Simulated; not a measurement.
# CH4CdO: one molecule under many settings

How do the results and run time of CH4CdO respond when the settings are drawn wide?

Method: the settings change from run to run; program: unnamed code, Gaussian basis.

## 1. The molecule

An earlier PBE0-D4 in a triple-zeta def2 set relaxation fixed the geometry. Cd takes a core potential in def2 sets; no spin-orbit term is included.

SMILES `[CH3][Cd][OH]`, 7 atoms, charge 0, spin multiplicity 1.

Atoms are counted from 1 here; the program's logs count them from 0.

Bond lengths: C1–Cd2 2.086 Å, C1–H4 1.090 Å, C1–H5 1.090 Å, C1–H6 1.090 Å, Cd2–O3 1.975 Å, O3–H7 0.959 Å. Angles: Cd2–C1–H4 110.0°, Cd2–C1–H5 110.0°, Cd2–C1–H6 110.0°, H4–C1–H5 108.9°, H4–C1–H6 109.0°, H5–C1–H6 108.9°, C1–Cd2–O3 176.4°, Cd2–O3–H7 114.4°.

As a file:

```
C    -1.13206    0.69702   -0.30613
Cd    0.53818   -0.41132    0.26985
O     2.05600   -1.49710    0.91614
H    -1.93928    0.02795   -0.60545
H    -0.87791    1.34335   -1.14676
H    -1.47290    1.31558    0.52467
H     2.82798   -1.47549    0.34768
```

## 2. wPBEh/def2-TZVPP

Input file in.yaml:

```yaml
crystal:
  periodic: [false, false, false]
  atoms:
    - {symbol: C, position_ang: [-1.132059, 0.697022, -0.306134]}
    - {symbol: Cd, position_ang: [0.538182, -0.411320, 0.269851]}
    - {symbol: O, position_ang: [2.056000, -1.497105, 0.916139]}
    - {symbol: H, position_ang: [-1.939282, 0.027951, -0.605454]}
    - {symbol: H, position_ang: [-0.877911, 1.343347, -1.146760]}
    - {symbol: H, position_ang: [-1.472900, 1.315581, 0.524674]}
    - {symbol: H, position_ang: [2.827979, -1.475486, 0.347684]}
basis:
  gaussian: {orbitals: def2-TZVPP}
hamiltonian: {xc: {name: wPBEh}}
output: {forces: true}
```

Run with:

```bash
$ dft run in.yaml --threads 4 --pin off --events-out ev --progress --plain --max-ram 10444MiB
```

What it wrote, shortened:

```text
Functional definition: wPBEh
  name "wPBEh"
  cite "Heyd, Scuseria & Ernzerhof, J. Chem. Phys. 118, 8207 (2003) doi:10.1063/1.1564060"
  cite "Krukau, Vydrov, Izmaylov & Scuseria, J. Chem. Phys. 125, 224106 (2006) doi:10.1063/1.2404663"
  cite "Heyd & Scuseria, J. Chem. Phys. 120, 7274 (2004) doi:10.1063/1.1668634"
  cite "Ernzerhof & Perdew, J. Chem. Phys. 109, 3313 (1998) doi:10.1063/1.476928"
  cite "Perdew, Burke & Ernzerhof, Phys. Rev. Lett. 77, 3865 (1996) doi:10.1103/PhysRevLett.77.3865"
  parent pbe
[...]
976 factors; their error is unknown
91 factors; integrals over basis functions are off by at most 7.7e-7 eV
[...]
mean field -7712.30284616 eV, -283.4219020097 hartree, gradient 9.8e-6 eV, S^2 0.000000; 0 other end points of the search recorded, 0 dependent functions left out
[...]
reference -7712.30288795 eV, -283.4219035456 hartree; 19, 19 occupied and 155, 155 virtual orbitals, 976 factors
Total energy: -7712.30288795 eV, -283.4219035456 hartree
Atom 0 at    -1.132059     0.697022    -0.306134 Å, force    -0.051732     0.033572    -0.016589 eV/Å
Atom 1 at     0.538182    -0.411320     0.269851 Å, force     0.052436    -0.030045     0.010185 eV/Å
Atom 2 at     2.056000    -1.497105     0.916139 Å, force     0.058140     0.008655    -0.053773 eV/Å
Atom 3 at    -1.939282     0.027951    -0.605454 Å, force     0.026454     0.022037     0.010159 eV/Å
Atom 4 at    -0.877911     1.343347    -1.146760 Å, force    -0.007479    -0.021404     0.027364 eV/Å
Atom 5 at    -1.472900     1.315581     0.524674 Å, force     0.010685    -0.020283    -0.027110 eV/Å
Atom 6 at     2.827979    -1.475486     0.347684 Å, force    -0.088505     0.007468     0.049764 eV/Å
Dipole moment:    -0.159644     0.279944    -0.326714 e Å
```

It took 1.9 s on 4 threads of Arm Neoverse V2, shared host.

Largest force 0.102 eV/Å, dipole 2.20 D.

## 3. PBE/def2-SVPD

Set apart from the defaults: atoms shaken by 0.03 Å, D3(BJ) with three-body dispersion.

Input file in.yaml:

```yaml
crystal:
  periodic: [false, false, false]
  atoms:
    - {symbol: C, position_ang: [-1.067124, 0.666855, -0.296623]}
    - {symbol: Cd, position_ang: [0.583994, -0.371796, 0.269106]}
    - {symbol: O, position_ang: [1.971648, -1.536509, 0.932332]}
    - {symbol: H, position_ang: [-1.950537, -0.022709, -0.664383]}
    - {symbol: H, position_ang: [-0.876107, 1.341643, -1.212737]}
    - {symbol: H, position_ang: [-1.474848, 1.351818, 0.491139]}
    - {symbol: H, position_ang: [2.831484, -1.518739, 0.318763]}
basis:
  gaussian: {orbitals: def2-SVPD}
hamiltonian: {xc: {name: PBE}, dispersion: d3bjatm}
output: {forces: true}
```

The command is unchanged.

What it wrote, shortened:

```text
Functional definition: PBE
  name "PBE"
  cite "Perdew, Burke & Ernzerhof, Phys. Rev. Lett. 77, 3865 (1996) doi:10.1103/PhysRevLett.77.3865"
  parent pbe
[...]
922 factors; their error is unknown
[...]
mean field -7707.26307388 eV, -283.2366937947 hartree, gradient 9.3e-6 eV, S^2 0.000000; 0 other end points of the search recorded, 0 dependent functions left out
[...]
reference -7707.26311893 eV, -283.2366954502 hartree; 19, 19 occupied and 90, 90 virtual orbitals, 922 factors
Total energy: -7707.36190139 eV, -283.2403256386 hartree
Atom 0 at    -1.067124     0.666855    -0.296623 Å, force    -2.099453     0.669551    -1.826217 eV/Å
Atom 1 at     0.583994    -0.371796     0.269106 Å, force    -0.669773     0.322903    -0.228072 eV/Å
Atom 2 at     1.971648    -1.536509     0.932332 Å, force     3.666272    -0.739229    -1.360314 eV/Å
Atom 3 at    -1.950537    -0.022709    -0.664383 Å, force     1.403816     0.913307     0.769485 eV/Å
Atom 4 at    -0.876107     1.341643    -1.212737 Å, force    -0.009895    -0.701183     0.991717 eV/Å
Atom 5 at    -1.474848     1.351818     0.491139 Å, force     0.159637    -0.366060    -0.183891 eV/Å
Atom 6 at     2.831484    -1.518739     0.318763 Å, force    -2.450604    -0.099289     1.837291 eV/Å
Dipole moment:    -0.095160     0.291745    -0.310723 e Å
```

It took 0.9 s on 4 threads of Arm Neoverse V2, shared host.

Largest force 3.980 eV/Å, dipole 2.10 D.

## 4. B2PLYP/def2-TZVP

This run has the search for lower states set to full.

Input file in.yaml:

```yaml
crystal:
  periodic: [false, false, false]
  atoms:
    - {symbol: C, position_ang: [-1.132059, 0.697022, -0.306134]}
    - {symbol: Cd, position_ang: [0.538182, -0.411320, 0.269851]}
    - {symbol: O, position_ang: [2.056000, -1.497105, 0.916139]}
    - {symbol: H, position_ang: [-1.939282, 0.027951, -0.605454]}
    - {symbol: H, position_ang: [-0.877911, 1.343347, -1.146760]}
    - {symbol: H, position_ang: [-1.472900, 1.315581, 0.524674]}
    - {symbol: H, position_ang: [2.827979, -1.475486, 0.347684]}
basis:
  gaussian: {orbitals: def2-TZVP}
hamiltonian: {xc: {name: B2PLYP}}
scf: {lower_state_search: full}
output: {forces: true}
```

Same command.

What it wrote, shortened:

```text
Functional definition: B2PLYP
  name "B2PLYP"
  cite "Grimme, J. Chem. Phys. 124, 034108 (2006) doi:10.1063/1.2148954"
  cite "Becke, Phys. Rev. A 38, 3098 (1988) doi:10.1103/PhysRevA.38.3098"
  cite "Lee, Yang & Parr, Phys. Rev. B 37, 785 (1988) doi:10.1103/PhysRevB.37.785"
[...]
974 factors; integrals over basis functions are off by at most 1.6e-3 eV
[...]
mean field -7701.16582734 eV, -283.0126241170 hartree, gradient 2.3e-6 eV, S^2 0.000000; 2 other end points of the search recorded, 0 dependent functions left out
2 core orbitals not correlated: weight in the atoms' cores, before any rotation towards them, 1.000 or more for the frozen orbitals, at most 0.000 for the correlated occupied ones
reference -7701.16597945 eV, -283.0126297069 hartree; 17, 17 occupied and 107, 107 virtual orbitals, 974 factors
second order -30.31077209 eV of doubles, -0.00000000 eV of singles
[...]
Total energy: -7709.34988791 eV, -283.3133827957 hartree
Atom 0 at    -1.132059     0.697022    -0.306134 Å, force    -0.093110     0.056920    -0.024524 eV/Å
Atom 1 at     0.538182    -0.411320     0.269851 Å, force    -0.053518     0.042789    -0.030020 eV/Å
Atom 2 at     2.056000    -1.497105     0.916139 Å, force    -0.046743    -0.062843     0.130718 eV/Å
Atom 3 at    -1.939282     0.027951    -0.605454 Å, force     0.045439     0.043568     0.017754 eV/Å
Atom 4 at    -0.877911     1.343347    -1.146760 Å, force    -0.016063    -0.037522     0.049284 eV/Å
Atom 5 at    -1.472900     1.315581     0.524674 Å, force     0.016223    -0.035716    -0.052169 eV/Å
Atom 6 at     2.827979    -1.475486     0.347684 Å, force     0.147771    -0.007195    -0.091043 eV/Å
Dipole moment:    -0.145709     0.279203    -0.335162 e Å
```

It took 4.8 s on 4 threads of Arm Neoverse V2, shared host.

Largest force 0.174 eV/Å, dipole 2.21 D.

## 5. SVWN5/def2-TZVP

Set apart from the defaults: finite nuclei.

in.yaml: that of step 4 with these lines changed.

```diff
@@ -11,5 +11,3 @@
 basis:
-  gaussian: {orbitals: def2-TZVP}
-hamiltonian: {xc: {name: B2PLYP}}
-scf: {lower_state_search: full}
-output: {forces: true}
+  gaussian: {orbitals: def2-TZVP, nuclear_model: gaussian}
+hamiltonian: {xc: {name: SVWN5}}
```

The command is unchanged.

What it wrote:

```text
Functional definition: SVWN5
  name "SVWN5"
  cite "Dirac, Proc. Camb. Phil. Soc. 26, 376 (1930) doi:10.1017/S0305004100016108"
  cite "Slater, Phys. Rev. 81, 385 (1951) doi:10.1103/PhysRev.81.385"
  cite "Vosko, Wilk & Nusair, Can. J. Phys. 58, 1200 (1980) doi:10.1139/p80-159"
  exchange = slater_x
  correlation = vwn5_c
876 factors; their error is unknown
mean field evaluation 1: about -7662.6519 eV, gradient 1.0e2 eV
mean field evaluation 2: about -7526.7636 eV, gradient 2.2e2 eV
mean field evaluation 4: about -7681.8307 eV, gradient 2.0e1 eV
mean field evaluation 8: about -7682.8663 eV, gradient 1.6e-1 eV
mean field evaluation 16: about -7682.8540 eV, gradient 1.8e-4 eV
mean field -7682.85399839 eV, -282.3396768152 hartree, gradient 2.4e-5 eV, S^2 0.000000; 0 other end points of the search recorded, 0 dependent functions left out
reference -7682.85403754 eV, -282.3396782541 hartree; 19, 19 occupied and 107, 107 virtual orbitals, 876 factors
Total energy: -7682.85403754 eV, -282.3396782541 hartree
```

Run time: 0.45 s. Hardware: 4 threads of Arm Neoverse V2, shared host.

## 6. B97M-V/STO-3G

Set apart from the defaults: charge +1, multiplicity 2, the search for lower states set to full.

in.yaml: that of step 5 with these lines changed.

```diff
@@ -11,3 +11,6 @@
 basis:
-  gaussian: {orbitals: def2-TZVP, nuclear_model: gaussian}
-hamiltonian: {xc: {name: SVWN5}}
+  gaussian: {orbitals: STO-3G}
+total_charge: 1
+magnetization: {spin_polarized: true, initial_magnetization: 1}
+hamiltonian: {xc: {name: B97M-V}}
+scf: {lower_state_search: full}
```

The command is unchanged.

What it wrote, shortened:

```text
Functional definition: B97M-V
  name "B97M-V"
  cite "Mardirossian & Head-Gordon, J. Chem. Phys. 142, 074111 (2015) doi:10.1063/1.4907719"
  cite "Becke, J. Chem. Phys. 107, 8554 (1997) doi:10.1063/1.475007"
  cite "Vydrov & Van Voorhis, J. Chem. Phys. 133, 244103 (2010) doi:10.1063/1.3521275"
  # Of w^i u^j: cxij and so on, Table III.
[...]
  gx(w, u) = cx00 + cx01*u + cx02*u^2 + (cx10 + cx11*u)*w
  gss(w, u) = css00 + css02*u^2 + css10*w + (css32*w^3 + css42*w^4)*u^2
  gos(w, u) = cos00 + cos01*u + cos03*u^3 + cos10*w + cos32*w^3*u^2
[...]
      + integral(e_c_pw_mod_opposite_spin*gos(b97_w_opposite, b97_u_opposite)) + vv10(b, c)
551 factors; integrals over basis functions are off by at most 5.5e-4 eV
[...]
mean field -150403.45503489 eV, -5527.2250254087 hartree, gradient 4.5e-6 eV, S^2 0.754876; 14 other end points of the search recorded, 0 dependent functions left out
reference -150403.45506646 eV, -5527.2250265689 hartree; 33, 32 occupied and 8, 9 virtual orbitals, 551 factors
Total energy: -150403.45506646 eV, -5527.2250265689 hartree
```

It took 14 s on 4 threads of Arm Neoverse V2, shared host.

⟨S²⟩ 0.755.

## 7. PBE0-DH/def2-SVPD

in.yaml: that of step 6 with these lines changed.

```diff
@@ -11,6 +11,4 @@
 basis:
-  gaussian: {orbitals: STO-3G}
-total_charge: 1
-magnetization: {spin_polarized: true, initial_magnetization: 1}
-hamiltonian: {xc: {name: B97M-V}}
-scf: {lower_state_search: full}
+  gaussian: {orbitals: def2-SVPD}
+hamiltonian: {xc: {name: PBE0-DH}}
+output: {forces: true}
```

The command is unchanged.

What it wrote, shortened:

```text
Functional definition: PBE0-DH
  name "PBE0-DH"
  cite "Brémond & Adamo, J. Chem. Phys. 135, 024106 (2011) doi:10.1063/1.3604569"
  cite "Perdew, Burke & Ernzerhof, Phys. Rev. Lett. 77, 3865 (1996) doi:10.1103/PhysRevLett.77.3865"
[...]
1073 factors; integrals over basis functions are off by at most 1.2e-3 eV
[...]
mean field -7702.49952903 eV, -283.0616367500 hartree, gradient 4.9e-6 eV, S^2 0.000000; 0 other end points of the search recorded, 0 dependent functions left out
2 core orbitals not correlated: weight in the atoms' cores, before any rotation towards them, 1.000 or more for the frozen orbitals, at most 0.000 for the correlated occupied ones
reference -7702.49955136 eV, -283.0616375706 hartree; 17, 17 occupied and 90, 90 virtual orbitals, 1073 factors
second order -25.10280083 eV of doubles, -0.00000000 eV of singles
[...]
Total energy: -7705.63740146 eV, -283.1769514350 hartree
Atom 0 at    -1.132059     0.697022    -0.306134 Å, force     0.235250    -0.147762     0.069608 eV/Å
Atom 1 at     0.538182    -0.411320     0.269851 Å, force    -0.160177     0.074587    -0.006516 eV/Å
Atom 2 at     2.056000    -1.497105     0.916139 Å, force     0.196310    -0.024598    -0.097005 eV/Å
Atom 3 at    -1.939282     0.027951    -0.605454 Å, force    -0.149372    -0.071868    -0.053271 eV/Å
Atom 4 at    -0.877911     1.343347    -1.146760 Å, force    -0.002499     0.117018    -0.132328 eV/Å
Atom 5 at    -1.472900     1.315581     0.524674 Å, force    -0.082956     0.109064     0.106218 eV/Å
Atom 6 at     2.827979    -1.475486     0.347684 Å, force    -0.036556    -0.056440     0.113294 eV/Å
Dipole moment:    -0.186229     0.295015    -0.331768 e Å
```

Wall time 3.6 s (4 threads of Arm Neoverse V2, shared host).

Largest force 0.286 eV/Å, dipole 2.31 D.

## 8. B97M-V/def2-TZVPD

Set apart from the defaults: a grid of angular degree 11, finite nuclei.

in.yaml: that of step 7 with these lines changed.

```diff
@@ -11,4 +11,3 @@
 basis:
-  gaussian: {orbitals: def2-SVPD}
-hamiltonian: {xc: {name: PBE0-DH}}
-output: {forces: true}
+  gaussian: {orbitals: def2-TZVPD, final_grid: {core_spheres: 5, valence_spheres: 4, degree: 11}, nuclear_model: gaussian}
+hamiltonian: {xc: {name: B97M-V}}
```

Launched as before.

What it wrote, shortened:

```text
Functional definition: B97M-V
  name "B97M-V"
  cite "Mardirossian & Head-Gordon, J. Chem. Phys. 142, 074111 (2015) doi:10.1063/1.4907719"
  cite "Becke, J. Chem. Phys. 107, 8554 (1997) doi:10.1063/1.475007"
  cite "Vydrov & Van Voorhis, J. Chem. Phys. 133, 244103 (2010) doi:10.1063/1.3521275"
  # Of w^i u^j: cxij and so on, Table III.
[...]
  gx(w, u) = cx00 + cx01*u + cx02*u^2 + (cx10 + cx11*u)*w
  gss(w, u) = css00 + css02*u^2 + css10*w + (css32*w^3 + css42*w^4)*u^2
  gos(w, u) = cos00 + cos01*u + cos03*u^3 + cos10*w + cos32*w^3*u^2
[...]
      + integral(e_c_pw_mod_opposite_spin*gos(b97_w_opposite, b97_u_opposite)) + vv10(b, c)
931 factors; their error is unknown
[...]
mean field -7715.03197351 eV, -283.5221955900 hartree, gradient 2.0e-5 eV, S^2 0.000000; 0 other end points of the search recorded, 0 dependent functions left out
reference -7715.03204262 eV, -283.5221981298 hartree; 19, 19 occupied and 134, 134 virtual orbitals, 931 factors
Total energy: -7715.03204262 eV, -283.5221981298 hartree
```

Run time: 2.4 s. Hardware: 4 threads of Arm Neoverse V2, shared host.

## 9. HF/x2c-TZVPPall

Set apart from the defaults: atoms shaken by 0.03 Å.

Input file in.yaml:

```yaml
crystal:
  periodic: [false, false, false]
  atoms:
    - {symbol: C, position_ang: [-1.104209, 0.698956, -0.262708]}
    - {symbol: Cd, position_ang: [0.520191, -0.481659, 0.287605]}
    - {symbol: O, position_ang: [2.019737, -1.527748, 0.902480]}
    - {symbol: H, position_ang: [-1.989404, 0.030849, -0.598275]}
    - {symbol: H, position_ang: [-0.884270, 1.366763, -1.223705]}
    - {symbol: H, position_ang: [-1.451870, 1.326689, 0.504543]}
    - {symbol: H, position_ang: [2.839094, -1.469553, 0.352244]}
basis:
  gaussian: {orbitals: x2c-TZVPPall}
hamiltonian: {xc: {name: HF}}
output: {forces: true}
```

Same command.

What it wrote, shortened:

```text
Functional definition: HF
  name "HF"
  cite "Fock, Z. Phys. 61, 126 (1930) doi:10.1007/BF01340294"
  parent pbe
[...]
1461 factors; their error is unknown
[...]
mean field -155283.22744976 eV, -5706.5533540266 hartree, gradient 2.6e-5 eV, S^2 0.000000; 0 other end points of the search recorded, 0 dependent functions left out
[...]
reference -155283.22744976 eV, -5706.5533540266 hartree; 33, 33 occupied and 164, 164 virtual orbitals, 1461 factors
Total energy: -155283.22744976 eV, -5706.5533540266 hartree
Relativity: scalar
Atom 0 at    -1.104209     0.698956    -0.262708 Å, force    -1.415435    -0.202153    -4.081054 eV/Å
Atom 1 at     0.520191    -0.481659     0.287605 Å, force    -0.446720     0.459277    -0.142230 eV/Å
Atom 2 at     2.019737    -1.527748     0.902480 Å, force     3.089402    -0.455612    -1.234243 eV/Å
Atom 3 at    -1.989404     0.030849    -0.598275 Å, force     1.576203     1.171278     0.718952 eV/Å
Atom 4 at    -0.884270     1.366763    -1.223705 Å, force    -0.353593    -1.477403     2.345201 eV/Å
Atom 5 at    -1.451870     1.326689     0.504543 Å, force    -0.346231     0.756806     0.844784 eV/Å
Atom 6 at     2.839094    -1.469553     0.352244 Å, force    -2.103626    -0.252193     1.548591 eV/Å
Dipole moment:    -0.109267     0.234592    -0.308366 e Å
```

It took 2.4 s on 4 threads of Arm Neoverse V2, shared host; peak memory 0.52 GiB.

Largest force 4.324 eV/Å, dipole 1.93 D.

## 10. HSE06/def2-SVPD

Input file in.yaml:

```yaml
crystal:
  periodic: [false, false, false]
  atoms:
    - {symbol: C, position_ang: [-1.132059, 0.697022, -0.306134]}
    - {symbol: Cd, position_ang: [0.538182, -0.411320, 0.269851]}
    - {symbol: O, position_ang: [2.056000, -1.497105, 0.916139]}
    - {symbol: H, position_ang: [-1.939282, 0.027951, -0.605454]}
    - {symbol: H, position_ang: [-0.877911, 1.343347, -1.146760]}
    - {symbol: H, position_ang: [-1.472900, 1.315581, 0.524674]}
    - {symbol: H, position_ang: [2.827979, -1.475486, 0.347684]}
basis:
  gaussian: {orbitals: def2-SVPD}
hamiltonian: {xc: {name: HSE06}}
output: {forces: true}
```

Launched as before.

What it wrote, shortened:

```text
Functional definition: HSE06
  name "HSE06"
  cite "Heyd, Scuseria & Ernzerhof, J. Chem. Phys. 118, 8207 (2003) doi:10.1063/1.1564060"
  cite "Krukau, Vydrov, Izmaylov & Scuseria, J. Chem. Phys. 125, 224106 (2006) doi:10.1063/1.2404663"
  cite "Heyd & Scuseria, J. Chem. Phys. 120, 7274 (2004) doi:10.1063/1.1668634"
  cite "Ernzerhof & Perdew, J. Chem. Phys. 109, 3313 (1998) doi:10.1063/1.476928"
  cite "Perdew, Burke & Ernzerhof, Phys. Rev. Lett. 77, 3865 (1996) doi:10.1103/PhysRevLett.77.3865"
  parent pbe
[...]
  # The whole range is PBE's own exchange, as in plane waves. The composition of these papers is wPBEh.
[...]
957 factors; their error is unknown
130 factors; integrals over basis functions are off by at most 4.9e-7 eV
[...]
mean field -7707.26767908 eV, -283.2368630325 hartree, gradient 3.9e-5 eV, S^2 0.000000; 0 other end points of the search recorded, 0 dependent functions left out
[...]
reference -7707.26772349 eV, -283.2368646647 hartree; 19, 19 occupied and 90, 90 virtual orbitals, 957 factors
Total energy: -7707.26772349 eV, -283.2368646647 hartree
Atom 0 at    -1.132059     0.697022    -0.306134 Å, force     0.251170    -0.162742     0.081220 eV/Å
Atom 1 at     0.538182    -0.411320     0.269851 Å, force    -0.189019     0.112435    -0.045383 eV/Å
Atom 2 at     2.056000    -1.497105     0.916139 Å, force     0.114479    -0.110446     0.093840 eV/Å
Atom 3 at    -1.939282     0.027951    -0.605454 Å, force    -0.230157    -0.154234    -0.083273 eV/Å
Atom 4 at    -0.877911     1.343347    -1.146760 Å, force     0.039403     0.181125    -0.222386 eV/Å
Atom 5 at    -1.472900     1.315581     0.524674 Å, force    -0.111496     0.172156     0.203364 eV/Å
Atom 6 at     2.827979    -1.475486     0.347684 Å, force     0.125620    -0.038294    -0.027382 eV/Å
Dipole moment:    -0.190985     0.294560    -0.327777 e Å
```

Run time: 1.2 s. Hardware: 4 threads of Arm Neoverse V2, shared host.

Largest force 0.310 eV/Å, dipole 2.31 D.

## 11. The runs in one table

```
            level  charge  multiplicity  geometry  functions  energy (eV)    time
 wPBEh/def2-TZVPP       0             1   relaxed        174    -7712.303   1.9 s
    PBE/def2-SVPD       0             1    shaken        109    -7707.362   0.9 s
 B2PLYP/def2-TZVP       0             1   relaxed        126    -7709.350   4.8 s
  SVWN5/def2-TZVP       0             1   relaxed        126    -7682.854  0.45 s
    B97M-V/STO-3G       1             2   relaxed         41  -150403.455    14 s
PBE0-DH/def2-SVPD       0             1   relaxed        109    -7705.637   3.6 s
B97M-V/def2-TZVPD       0             1   relaxed        153    -7715.032   2.4 s
  HF/x2c-TZVPPall       0             1    shaken        197  -155283.227   2.4 s
  HSE06/def2-SVPD       0             1   relaxed        109    -7707.268   1.2 s
```

## 12. Summary of results

| quantity | value |
| --- | --- |
| runs | 9 |
| quickest | SVWN5/def2-TZVP, 0.45 s |
| slowest | B97M-V/STO-3G, 14 s |
| spread of total energies, same state and geometry | 32.2 eV |
| dipole, same state and geometry | 2.20 to 2.31 D |

**Reading.** Run time spans a factor of 31, from SVWN5/def2-TZVP to B97M-V/STO-3G. The jobs differ in tasks and options as well as level. The totals spread over 32 eV; they can't be compared across methods or bases. At the PBE0-D4/def2-TZVP geometry and in the same state, runs without warnings or point charges leave forces up to 0.31 eV/Å (HSE06/def2-SVPD), against 4.3 eV/Å where the atoms were moved. At that geometry and state the dipole changes by 5 % between the lowest and highest value.
